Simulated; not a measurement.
# TePb2S (R-3m): equation of state

How stiff is TePb2S in PBEsol, and what volume does it want? The cell is scaled to several volumes.

Program: an electronic-structure code. These are calculated values, not measurements. Logs are shortened: lines on timing, memory, paths and dates and some standing lists are left out, and cuts for length are marked.

**1. The structure**

It takes space group R-3m (No. 166, trigonal). Conventional cell: a = 4.444 Å, b = 4.444 Å, c = 21.780 Å, α = 90.00°, β = 90.00°, γ = 120.00°. Pb (site symmetry 3m) has 3 S at 3.04 Å and 3 Te at 3.25 Å as nearest neighbours. Te (site symmetry -3m) has 6 Pb at 3.25 Å as nearest neighbours. S (site symmetry -3m) has 6 Pb at 3.04 Å as nearest neighbours.

The cell comes from a database or a generator and needn't be the stable form of this composition.

**2. Equation of state, PBEsol**

Potentials or basis: all-electron LAPW, scalar-relativistic.

No new run: the results of the series are fitted here.

What came out:

```yaml
Equilibrium_volume: 29.32 Å³/atom
Bulk_modulus_at_fixed_shape_and_positions: 52 GPa
Pressure_derivative_of_the_bulk_modulus: 4.5
```

Energy against volume, from the lowest point:
| volume (Å³/atom) | energy (meV/atom) |
| --- | --- |
| 29.179 | 0.00 |
| 29.800 | 1.11 |
| 30.420 | 6.10 |
| 31.041 | 14.55 |
| 31.662 | 26.09 |
| 32.283 | 40.37 |
| 32.904 | 57.10 |

Caveat: the cell was scaled at fixed shape and fractional positions, which overstates the stiffness of a crystal with free parameters, most of all of layers and chains. The run has no spin-orbit coupling, so splittings on Pb, Te are missing.

The PBEsol equation of state behind this (4 atoms in its input) took 2.8 min on 2 threads of Arm Neoverse V2. The host was shared, so the time is rough. The program was a development build.
